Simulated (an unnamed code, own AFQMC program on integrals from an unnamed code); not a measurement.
# GeO (singlet): AFQMC on the coupled-cluster ladder at distance Ge1–O2 = 1.300 Å, cc-pVDZ

Aim: compute GeO (singlet) with auxiliary-field quantum Monte Carlo on the same integrals as coupled cluster, and set the energies side by side.

The runs use the unnamed code, Gaussian basis, and an in-house AFQMC program on its integrals; all values are calculated; cc-pVDZ, frozen cores.

To be run: PBE (unrestricted); r2SCAN (unrestricted); PBE0 (unrestricted); B3LYP (unrestricted); wB97M-V (unrestricted); B2PLYP (unrestricted); CCSD(T) on RHF; CCSDT(Q) on RHF; Phaseless AFQMC, CISD trial on RHF; Phaseless AFQMC, single-determinant trial on RHF; Free-projection AFQMC, CISD trial on RHF; Phaseless AFQMC, first-order trial on RHF; Free-projection AFQMC, CISD trial on RHF; UHF.

3 further runs of the same task are left out: 3 that didn't finish.

**1. What is computed**

The geometry derives from a PBE0/def2-TZVP stationary point (not a proven minimum). One bond is set to the value named and the two fragments are kept rigid. No spin-orbit coupling is included. The filled d shell of Ge may be among the frozen orbitals whatever the setting's name suggests; the logs give the count.

2 atoms, charge 0, spin multiplicity 1.

Atoms are counted from 1 here; the program's logs count them from 0.

Bond lengths: Ge1–O2 1.300 Å.

**2. PBE (unrestricted)**

in.yaml

```yaml
crystal:
  periodic: [false, false, false]
  atoms:
    - {symbol: Ge, position_ang: [0.000000, 0.000000, 0.000000]}
    - {symbol: O, position_ang: [0.000000, 0.000000, 1.300000]}
basis:
  gaussian: {orbitals: cc-pVDZ}
magnetization: {spin_polarized: true, initial_magnetization: 0}
hamiltonian: {xc: {name: PBE}}
output: {orbitals: {seedname: orbitals}}
```

Run with:

```bash
$ dft run in.yaml --threads 1 --pin off --events-out ev --progress --plain --max-ram 1382MiB
```

The program printed:

```text
Functional definition: PBE
  name "PBE"
  cite "Perdew, Burke & Ernzerhof, Phys. Rev. Lett. 77, 3865 (1996) doi:10.1103/PhysRevLett.77.3865"
  parent pbe
  parameter kappa = 0.804
  parameter beta = 0.06672455060314922
  exchange = pbe_x(kappa = kappa, mu = beta*pi^2/3)
  correlation = pbe_c(beta = beta)
463 factors; integrals over basis functions are off by at most 3.8e-4 eV
mean field evaluation 1: about -58537.6868 eV, gradient 5.3e1 eV
mean field evaluation 2: about -58435.4321 eV, gradient 1.4e2 eV
mean field evaluation 4: about -58548.0868 eV, gradient 4.2e0 eV
mean field evaluation 8: about -58548.1912 eV, gradient 8.2e-2 eV
mean field -58548.19118759 eV, -2151.6063407545 hartree, gradient 6.2e-6 eV, S^2 0.000000; 0 other end points of the search recorded, 0 dependent functions left out
reference -58548.19121046 eV, -2151.6063415952 hartree; 20, 20 occupied and 21, 21 virtual orbitals, 463 factors
Total energy: -58548.19121046 eV, -2151.6063415952 hartree
```

Wall time 0.42 s (1 thread of AMD EPYC 9R45 (Zen 5), shared host).

From the report: ⟨S²⟩ of the determinant 0.000 (pure singlet: 0.00).

**3. r2SCAN (unrestricted)**

in.yaml: that of step 2 with these lines changed.

```diff
@@ -8,3 +8,2 @@
 magnetization: {spin_polarized: true, initial_magnetization: 0}
-hamiltonian: {xc: {name: PBE}}
-output: {orbitals: {seedname: orbitals}}
+hamiltonian: {xc: {name: r2SCAN}}
```

Launched as before.

The program printed:

```text
Functional definition: r2SCAN
  name "r2SCAN"
  cite "Furness, Kaplan, Ning, Perdew & Sun, J. Phys. Chem. Lett. 11, 8208 (2020) doi:10.1021/acs.jpclett.0c02405"
  cite "Furness, Kaplan, Ning, Perdew & Sun, J. Phys. Chem. Lett. 11, 9248 (2020) doi:10.1021/acs.jpclett.0c03077"
  parent r2scan
  parameter k0 = 0.174
  parameter k1 = 0.065
  parameter a1 = 4.9479
  exchange = r2scan_x(k0 = k0, k1 = k1, a1 = a1)
  correlation = r2scan_c
463 factors; integrals over basis functions are off by at most 3.8e-4 eV
mean field evaluation 1: about -58548.4821 eV, gradient 4.9e1 eV
mean field evaluation 2: about -58468.2373 eV, gradient 1.3e2 eV
mean field evaluation 4: about -58557.5008 eV, gradient 2.8e0 eV
mean field evaluation 8: about -58557.5479 eV, gradient 2.8e-2 eV
mean field -58557.54793996 eV, -2151.9501950618 hartree, gradient 2.1e-5 eV, S^2 0.000000; 0 other end points of the search recorded, 0 dependent functions left out
reference -58557.54794781 eV, -2151.9501953505 hartree; 20, 20 occupied and 21, 21 virtual orbitals, 463 factors
Total energy: -58557.54794781 eV, -2151.9501953505 hartree
```

Run time: 0.81 s. Hardware: 1 thread of AMD EPYC 9R45 (Zen 5), shared host.

From the report: ⟨S²⟩ of the determinant 0.000 (pure singlet: 0.00).

**4. PBE0 (unrestricted)**

in.yaml: that of step 3 with these lines changed.

```diff
@@ -8,2 +8,3 @@
 magnetization: {spin_polarized: true, initial_magnetization: 0}
-hamiltonian: {xc: {name: r2SCAN}}
+hamiltonian: {xc: {name: PBE0}}
+output: {orbitals: {seedname: orbitals}}
```

Same command.

The program printed:

```text
Functional definition: PBE0
  name "PBE0"
  cite "Adamo & Barone, J. Chem. Phys. 110, 6158 (1999) doi:10.1063/1.478522"
  cite "Perdew, Burke & Ernzerhof, Phys. Rev. Lett. 77, 3865 (1996) doi:10.1103/PhysRevLett.77.3865"
  parent pbe
  parameter a = 0.25
  parameter kappa = 0.804
  parameter beta = 0.06672455060314922
  exchange = (1 - a)*pbe_x(kappa = kappa, mu = beta*pi^2/3) + a*exact_x
  correlation = pbe_c(beta = beta)
463 factors; integrals over basis functions are off by at most 3.8e-4 eV
mean field evaluation 1: about -58541.5009 eV, gradient 4.6e1 eV
mean field evaluation 2: about -58492.6055 eV, gradient 1.1e2 eV
mean field evaluation 4: about -58549.5103 eV, gradient 1.1e0 eV
mean field evaluation 8: about -58549.5421 eV, gradient 3.3e-2 eV
mean field -58549.54207483 eV, -2151.6559849448 hartree, gradient 3.5e-5 eV, S^2 0.000000; 0 other end points of the search recorded, 0 dependent functions left out
reference -58549.54209218 eV, -2151.6559855825 hartree; 20, 20 occupied and 21, 21 virtual orbitals, 463 factors
Total energy: -58549.54209218 eV, -2151.6559855825 hartree
```

Run time: 0.51 s. Hardware: 1 thread of AMD EPYC 9R45 (Zen 5), shared host.

From the report: ⟨S²⟩ of the determinant 0.000 (pure singlet: 0.00).

**5. B3LYP (unrestricted)**

in.yaml: that of step 4 with these lines changed.

```diff
@@ -8,3 +8,2 @@
 magnetization: {spin_polarized: true, initial_magnetization: 0}
-hamiltonian: {xc: {name: PBE0}}
-output: {orbitals: {seedname: orbitals}}
+hamiltonian: {xc: {name: B3LYP}}
```

The command is unchanged.

The program printed, cut to the lines that bear on the results:

```text
Functional definition: B3LYP
  name "B3LYP"
  cite "Stephens, Devlin, Chabalowski & Frisch, J. Phys. Chem. 98, 11623 (1994) doi:10.1021/j100096a001"
  cite "Becke, Phys. Rev. A 38, 3098 (1988) doi:10.1103/PhysRevA.38.3098"
  cite "Lee, Yang & Parr, Phys. Rev. B 37, 785 (1988) doi:10.1103/PhysRevB.37.785"
  cite "Vosko, Wilk & Nusair, Can. J. Phys. 58, 1200 (1980) doi:10.1139/p80-159"
[...]
463 factors; integrals over basis functions are off by at most 3.8e-4 eV
[...]
mean field -58560.09226235 eV, -2152.0436971851 hartree, gradient 1.7e-5 eV, S^2 0.000000; 0 other end points of the search recorded, 0 dependent functions left out
reference -58560.09241530 eV, -2152.0437028061 hartree; 20, 20 occupied and 21, 21 virtual orbitals, 463 factors
Total energy: -58560.09241530 eV, -2152.0437028061 hartree
```

Wall time 0.48 s (1 thread of AMD EPYC 9R45 (Zen 5), shared host).

From the report: ⟨S²⟩ of the determinant 0.000 (pure singlet: 0.00).

**6. wB97M-V (unrestricted)**

in.yaml: that of step 5 with these lines changed.

```diff
@@ -8,2 +8,3 @@
 magnetization: {spin_polarized: true, initial_magnetization: 0}
-hamiltonian: {xc: {name: B3LYP}}
+hamiltonian: {xc: {name: wB97M-V}}
+output: {orbitals: {seedname: orbitals}}
```

Launched as before.

The program printed, cut to the lines that bear on the results:

```text
Functional definition: wB97M-V
  name "wB97M-V"
  cite "Mardirossian & Head-Gordon, J. Chem. Phys. 144, 214110 (2016) doi:10.1063/1.4952647"
  cite "Becke, J. Chem. Phys. 107, 8554 (1997) doi:10.1063/1.475007"
  cite "Vydrov & Van Voorhis, J. Chem. Phys. 133, 244103 (2010) doi:10.1063/1.3521275"
  # Of w^i u^j: cxij and so on, Table III.
[...]
  gx(w, u) = 1 - cx + cx01*u + cx10*w
  gss(w, u) = css00 + css04*u^4 + css10*w + css20*w^2 + css43*w^4*u^3
  gos(w, u) = cos00 + cos10*w + (cos20 + cos21*u)*w^2 + (cos60 + cos61*u)*w^6
[...]
      + integral(e_c_pw_mod_opposite_spin*gos(b97_w_opposite, b97_u_opposite)) + vv10(b, c)
463 factors; integrals over basis functions are off by at most 3.8e-4 eV
107 factors; integrals over basis functions are off by at most 3.8e-6 eV
[...]
mean field -58555.45939833 eV, -2151.8734425729 hartree, gradient 9.7e-6 eV, S^2 0.000000; 0 other end points of the search recorded, 0 dependent functions left out
reference -58555.45942589 eV, -2151.8734435856 hartree; 20, 20 occupied and 21, 21 virtual orbitals, 463 factors
Total energy: -58555.45942589 eV, -2151.8734435856 hartree
```

Wall time 1.7 s (1 thread of AMD EPYC 9R45 (Zen 5), shared host).

From the report: ⟨S²⟩ of the determinant 0.000 (pure singlet: 0.00).

**7. B2PLYP (unrestricted)**

in.yaml: that of step 6 with these lines changed.

```diff
@@ -8,3 +8,3 @@
 magnetization: {spin_polarized: true, initial_magnetization: 0}
-hamiltonian: {xc: {name: wB97M-V}}
-output: {orbitals: {seedname: orbitals}}
+hamiltonian: {xc: {name: B2PLYP}}
+correlation: {electrons: outside_noble_gas}
```

The command is unchanged.

The program printed, cut to the lines that bear on the results:

```text
Functional definition: B2PLYP
  name "B2PLYP"
  cite "Grimme, J. Chem. Phys. 124, 034108 (2006) doi:10.1063/1.2148954"
  cite "Becke, Phys. Rev. A 38, 3098 (1988) doi:10.1103/PhysRevA.38.3098"
  cite "Lee, Yang & Parr, Phys. Rev. B 37, 785 (1988) doi:10.1103/PhysRevB.37.785"
[...]
463 factors; integrals over basis functions are off by at most 3.8e-4 eV
[...]
mean field -58543.65891687 eV, -2151.4397828776 hartree, gradient 2.4e-6 eV, S^2 0.000000; 0 other end points of the search recorded, 0 dependent functions left out
15 core orbitals not correlated: weight in the atoms' cores, before any rotation towards them, 0.870 or more for the frozen orbitals, at most 0.121 for the correlated occupied ones
reference -58543.65901418 eV, -2151.4397864538 hartree; 5, 5 occupied and 21, 21 virtual orbitals, 463 factors
second order -8.43670236 eV of doubles, -0.00000000 eV of singles
Total energy: -58545.93692382 eV, -2151.5234980890 hartree
```

Wall time 0.54 s (1 thread of AMD EPYC 9R45 (Zen 5), shared host).

From the report: ⟨S²⟩ of the determinant 0.000 (pure singlet: 0.00).

**8. CCSD(T) on RHF**

in.yaml

```yaml
crystal:
  periodic: [false, false, false]
  atoms:
    - {symbol: Ge, position_ang: [0.000000, 0.000000, 0.000000]}
    - {symbol: O, position_ang: [0.000000, 0.000000, 1.300000]}
basis:
  gaussian: {orbitals: cc-pVDZ}
magnetization: {spin_polarized: false}
correlation: {method: ccsd_t, electrons: outside_noble_gas, hamiltonian_folder: ham}
```

The command is unchanged.

The program printed, cut to the lines that bear on the results:

```text
Functional definition: HF
  name "HF"
  cite "Fock, Z. Phys. 61, 126 (1930) doi:10.1007/BF01340294"
  parent pbe
[...]
463 factors; integrals over basis functions are off by at most 3.8e-4 eV
[...]
mean field -58504.52677980 eV, -2150.0017033653 hartree, gradient 1.7e-6 eV, S^2 0.000000; 0 other end points of the search recorded, 0 dependent functions left out
15 core orbitals not correlated: weight in the atoms' cores, before any rotation towards them, 0.893 or more for the frozen orbitals, at most 0.100 for the correlated occupied ones
reference -58504.52677980 eV, -2150.0017033653 hartree; 5, 5 occupied and 21, 21 virtual orbitals, 463 factors
second order -6.75403751 eV of doubles, -0.00000000 eV of singles
cycle   1  -6.64553794 eV  change    1.1e-1 eV  update   9.5e-2
[...]
cycle   9  -6.95406344 eV  change    4.5e-6 eV  update   6.0e-6
perturbative correction -0.20744148 eV, -0.0076233339 hartree
Total energy: -58511.68828472 eV, -2150.2648838168 hartree
```

Wall time 0.27 s (1 thread of AMD EPYC 9R45 (Zen 5), shared host).

From the report: correlation -7.1615 eV; T1 0.020; largest double amplitude 0.06.

This run also writes the integrals to the folder ham.

**9. CCSDT(Q) on RHF**

in.yaml: that of step 8 with these lines changed.

```diff
@@ -8,2 +8,2 @@
 magnetization: {spin_polarized: false}
-correlation: {method: ccsd_t, electrons: outside_noble_gas, hamiltonian_folder: ham}
+correlation: {method: ccsdt_q, electrons: outside_noble_gas}
```

Launched as before.

The program printed, cut to the lines that bear on the results:

```text
Functional definition: HF
  name "HF"
  cite "Fock, Z. Phys. 61, 126 (1930) doi:10.1007/BF01340294"
  parent pbe
[...]
755 factors; integrals over basis functions are off by at most 9.3e-8 eV
[...]
mean field -58504.52680923 eV, -2150.0017044466 hartree, gradient 2.6e-6 eV, S^2 0.000000; 0 other end points of the search recorded, 0 dependent functions left out
15 core orbitals not correlated: weight in the atoms' cores, before any rotation towards them, 0.893 or more for the frozen orbitals, at most 0.100 for the correlated occupied ones
reference -58504.52680923 eV, -2150.0017044466 hartree; 5, 5 occupied and 21, 21 virtual orbitals, 755 factors
second order -6.75405345 eV of doubles, -0.00000000 eV of singles
cycle   1  -6.64554556 eV  change    1.1e-1 eV  update   1.1e-1
[...]
cycle  13  -7.17253678 eV  change   -7.0e-7 eV  update   8.0e-7
perturbative correction -0.02840750 eV, -0.0010439562 hartree
Total energy: -58511.72775350 eV, -2150.2663342677 hartree
```

Run time: 1 s. Hardware: 1 thread of AMD EPYC 9R45 (Zen 5), shared host.

From the report: correlation -7.2009 eV; T1 0.019; largest double amplitude 0.07.

**10. Phaseless AFQMC, CISD trial on RHF**

It reads the integrals that the CCSD(T) run on this determinant wrote.

Run with:

```bash
$ afqmc ham --method phaseless --trial cisd --walkers 160 --populations 1 --least-time 40 --time-step 0.005 --steps-per-block 50 --equilibration-blocks 28 --max-blocks 300 --target-error 0.00038 --factor-cut 1e-05 --seed 2617 --release-times 0.24,0.51,0.99,1.62,2.4 --release-step 0.03 --release-every 4 --taylor-order 6
```

The program printed:

```text
orbitals 26  electrons 5 5  factors 197 of 463
reference energy -2150.00170337 Eh
CCSD correlation -0.25555665 Eh in 10 cycles, weight of the determinant in the CISD state 0.8997
energy of the start -2150.257260 Eh
 block  time / (1/Eh)  mean weight  energy / Eh
     1     0.250  0.9994  -2150.255569
     2     0.500  0.9990  -2150.257295
     3     0.750  1.0013  -2150.258269
     4     1.000  1.0008  -2150.263690
     5     1.250  1.0014  -2150.266331
     6     1.500  1.0017  -2150.265140
     7     1.750  0.9996  -2150.268988
     8     2.000  1.0000  -2150.271330
     9     2.250  0.9992  -2150.265122
    10     2.500  0.9998  -2150.272986
    17     4.250  1.0012  -2150.276675
    25     6.250  0.9987  -2150.263199
    33     8.250  0.9998  -2150.263920
    41    10.250  1.0000  -2150.268729
    49    12.250  0.9993  -2150.268117
    57    14.250  0.9990  -2150.261693
    65    16.250  0.9997  -2150.268808
    73    18.250  0.9999  -2150.261418
    81    20.250  0.9999  -2150.260841
    89    22.250  1.0020  -2150.263270
    97    24.250  0.9999  -2150.264072
   105    26.250  1.0000  -2150.277562
   113    28.250  0.9984  -2150.261771
   121    30.250  0.9986  -2150.263497
   129    32.250  1.0008  -2150.264807
   137    34.250  0.9999  -2150.260138
   145    36.250  1.0001  -2150.264443
   153    38.250  0.9985  -2150.264533
   161    40.250  0.9981  -2150.269937
   169    42.250  0.9995  -2150.266052
   177    44.250  1.0008  -2150.267501
   185    46.250  1.0002  -2150.263508
   193    48.250  0.9998  -2150.265331
   201    50.250  1.0000  -2150.263694
   209    52.250  0.9995  -2150.281355
   217    54.250  1.0015  -2150.259905
   225    56.250  0.9998  -2150.265927
   233    58.250  0.9988  -2150.262183
   241    60.250  1.0020  -2150.274320
   249    62.250  1.0004  -2150.265091
   257    64.250  1.0003  -2150.262164
   265    66.250  0.9998  -2150.263992
   273    68.250  0.9994  -2150.264199
   281    70.250  0.9997  -2150.264915
   289    72.250  1.0000  -2150.265050
   297    74.250  0.9989  -2150.262062
   305    76.250  0.9984  -2150.265864
   313    78.250  1.0000  -2150.264003
   321    80.250  0.9990  -2150.270047
blocks merged  error / Eh  count
     1  0.000262  300
     2  0.000315  150
     4  0.000359  75
     8  0.000322  37
    16  0.000369  18
    32  0.000457  9
released: time / (1/Eh)  energy / Eh  error  mean overlap
  0.24  -2150.266113  0.000380  1.0025
  0.51  -2150.266481  0.000312  0.9958
  0.99  -2150.266160  0.000334  0.9951
  1.62  -2150.266620  0.000337  0.9856
  2.40  -2150.266517  0.000493  0.9800
energy -2150.266323 +/- 0.000369 Eh
```

Energy -58511.7274 ± 0.0100 eV. Caveats: constraint bias not in the error. The error still grows with block length (0.0088 to 0.0124 eV), so the bar may be too small.

**11. Phaseless AFQMC, single-determinant trial on RHF**

It reads the integrals that the CCSD(T) run on this determinant wrote.

Run with:

```bash
$ afqmc ham --method phaseless --trial hf --walkers 320 --populations 1 --least-time 40 --time-step 0.005 --steps-per-block 20 --equilibration-blocks 112 --max-blocks 600 --target-error 0.00114 --factor-cut 1e-05 --seed 1311 --taylor-order 6
```

The program printed:

```text
orbitals 26  electrons 5 5  factors 197 of 463
reference energy -2150.00170337 Eh
CCSD correlation -0.25555665 Eh in 10 cycles, weight of the determinant in the CISD state 0.8997
energy of the start -2150.001703 Eh
 block  time / (1/Eh)  mean weight  energy / Eh
     1     0.100  1.0013  -2150.073216
     2     0.200  1.0009  -2150.123913
     3     0.300  1.0024  -2150.157215
     4     0.400  1.0022  -2150.176539
     5     0.500  1.0009  -2150.184863
     6     0.600  1.0020  -2150.199170
     7     0.700  1.0009  -2150.229902
     8     0.800  1.0005  -2150.221542
     9     0.900  0.9997  -2150.219864
    10     1.000  1.0008  -2150.222499
    18     1.800  0.9998  -2150.225589
    35     3.500  1.0010  -2150.266548
    52     5.200  0.9994  -2150.277777
    69     6.900  0.9996  -2150.252755
    86     8.600  0.9989  -2150.237872
   103    10.300  1.0007  -2150.279036
   120    12.000  0.9993  -2150.269723
   137    13.700  0.9994  -2150.286702
   154    15.400  1.0012  -2150.314532
   171    17.100  1.0006  -2150.272179
   188    18.800  1.0001  -2150.264360
   205    20.500  1.0003  -2150.287542
   222    22.200  1.0007  -2150.254000
   239    23.900  1.0012  -2150.275458
   256    25.600  1.0000  -2150.255685
   273    27.300  0.9997  -2150.237992
   290    29.000  0.9990  -2150.219645
   307    30.700  0.9988  -2150.270190
   324    32.400  1.0012  -2150.272902
   341    34.100  0.9994  -2150.250346
   358    35.800  1.0025  -2150.246947
   375    37.500  1.0015  -2150.274349
   392    39.200  0.9986  -2150.302784
   409    40.900  0.9997  -2150.273376
   426    42.600  0.9998  -2150.303560
   443    44.300  0.9990  -2150.251782
   460    46.000  1.0013  -2150.256893
   477    47.700  0.9997  -2150.252266
   494    49.400  1.0001  -2150.253991
   511    51.100  0.9993  -2150.267818
   528    52.800  0.9993  -2150.269427
   545    54.500  0.9994  -2150.269333
   562    56.200  0.9992  -2150.261559
   579    57.900  1.0000  -2150.242624
   596    59.600  1.0009  -2150.296501
   613    61.300  0.9999  -2150.235201
   630    63.000  1.0006  -2150.259585
   647    64.700  0.9993  -2150.270000
   664    66.400  1.0002  -2150.316476
   681    68.100  1.0009  -2150.288937
   698    69.800  0.9994  -2150.257679
blocks merged  error / Eh  count
     1  0.000739  600
     2  0.000969  300
     4  0.001220  150
     8  0.001528  75
    16  0.001729  37
    32  0.001899  18
    64  0.001887  9
energy -2150.269826 +/- 0.001899 Eh
```

Energy -58511.8228 ± 0.0517 eV. Caveats: constraint bias not in the error; error above the target.

**12. Free-projection AFQMC, CISD trial on RHF**

It reads the integrals that the CCSD(T) run on this determinant wrote.

Run with:

```bash
$ afqmc ham --method free --trial cisd --walkers 160 --time-step 0.03 --max-blocks 80 --target-error 0.00038 --factor-cut 1e-05 --seed 9443 --times 0,0.21,0.42,0.81,1.2,1.8,2.4,3 --taylor-order 8
```

The program printed:

```text
orbitals 26  electrons 5 5  factors 197 of 463
reference energy -2150.00170337 Eh
CCSD correlation -0.25555665 Eh in 10 cycles, weight of the determinant in the CISD state 0.8997
repeat  energy at the last time / Eh  error
    10  -2150.265415  0.001604
    20  -2150.265048  0.000939
    30  -2150.265358  0.000769
    40  -2150.265614  0.000630
    50  -2150.265466  0.000535
    60  -2150.265420  0.000485
    70  -2150.265475  0.000457
    80  -2150.265544  0.000421
time / (1/Eh)  energy / Eh  error  mean overlap
  0.00  -2150.257158  0.000294  1.1104
  0.21  -2150.262090  0.000291  1.1058
  0.42  -2150.263860  0.000228  1.1026
  0.81  -2150.264840  0.000235  1.1058
  1.20  -2150.265549  0.000276  1.1069
  1.80  -2150.265493  0.000283  1.1100
  2.40  -2150.266227  0.000345  1.1088
  3.00  -2150.265544  0.000421  1.1196
energy -2150.265544 +/- 0.000421 Eh
```

Energy -58511.7062 ± 0.0115 eV. Caveats: remainder of the start not in the error.

(Continued in part 2 of 2.)
